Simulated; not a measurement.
The system is EuP2Pd2.

```xyz
5
Lattice="-2.0932 2.0932 4.8987 2.0932 -2.0932 4.8987 2.0932 2.0932 -4.8987" Properties=species:S:1:pos:R:3 pbc="T T T"
Eu    0.0000    0.0000    0.0000
Pd    0.0000    2.0932    2.4494
Pd    2.0932    0.0000    2.4494
P     0.0000    0.0000    6.0006
P     0.0000    0.0000    3.7968
```

The cell is a database's computed one.

| Property | Result |
| --- | --- |
| Program | unnamed code |
| Task | single point |
| Functional | PBEsol |
| Potentials or basis | built-in PAW |
| Cutoff | 420 eV (not typed: the program's choice for these potentials) |
| k mesh | 9 × 9 × 9 |
| Occupations | fermi-dirac, width 0.05 eV |
| Spin | collinear spin, ferromagnetic start |
| Starting moments | [7.0, 0.0, 0.0, 0.0, 0.0] μB |

On this cell: pressure -4.6 GPa; largest force 0.359 eV/Å; net moment 6.71 μB per cell; site moments Eu +6.63; Pd -0.02; P -0.02 μB; band gap on the k mesh none (metal or under the smearing width).

The same run follows on a disturbed copy (atoms moved at random, drawn with an rms of 0.05 Å):

```
CELL_PARAMETERS angstrom
-2.09318 2.09318 4.89870
2.09318 -2.09318 4.89870
2.09318 2.09318 -4.89870
ATOMIC_POSITIONS crystal
Eu 0.00960 0.99176 0.01331
Pd 0.73904 0.23427 0.49112
Pd 0.23833 0.75399 0.48653
P 0.59995 0.60799 0.98672
P 0.39308 0.39341 0.00641
```

Problem. What changes?

Solution. The energy (extrapolated to zero smearing) moves by +12.9 meV/atom; pressure -4.3 GPa; largest force 0.939 eV/Å; net moment 6.71 μB per cell; site moments Eu +6.61; Pd -0.01; P -0.02 μB; band gap on the k mesh none (metal or under the smearing width).

Forces on the atoms (eV/Å):
```
Eu   0.034 -0.413  0.229
Pd   0.116  0.049  0.139
Pd  -0.017  0.196 -0.133
P   -0.040  0.153  0.699
P   -0.092  0.015 -0.934
```

Stress tensor (GPa, compression positive):
```
-5.60 -0.11 -0.02
-0.11 -5.12 -0.25
-0.02 -0.25 -2.33
```

Caveats: spin-orbit coupling is left out, which moves the levels of the heavy elements; a cell with one magnetic atom can't hold antiferromagnetic order, which such compounds often take; without U or exact exchange the f levels are misplaced, which can shift volumes; the PAW data sets come from PBE, with cores solved anew for the run's functional, which leaves a small shift of forces and pressure.

Run times: of two timed runs behind this (PBEsol single point; inputs of 5 atoms), the shorter took 39 s of wall time and the longer 4.7 min, on one thread of Intel Xeon at 2.3 GHz. Launch command: `dft run input.yaml --threads 1 --pin off --max-ram 3584MiB --backend cpu --events-out ev --progress --plain --runs-dir out`. The hosts were shared, so the times are rough. The program was a development build.
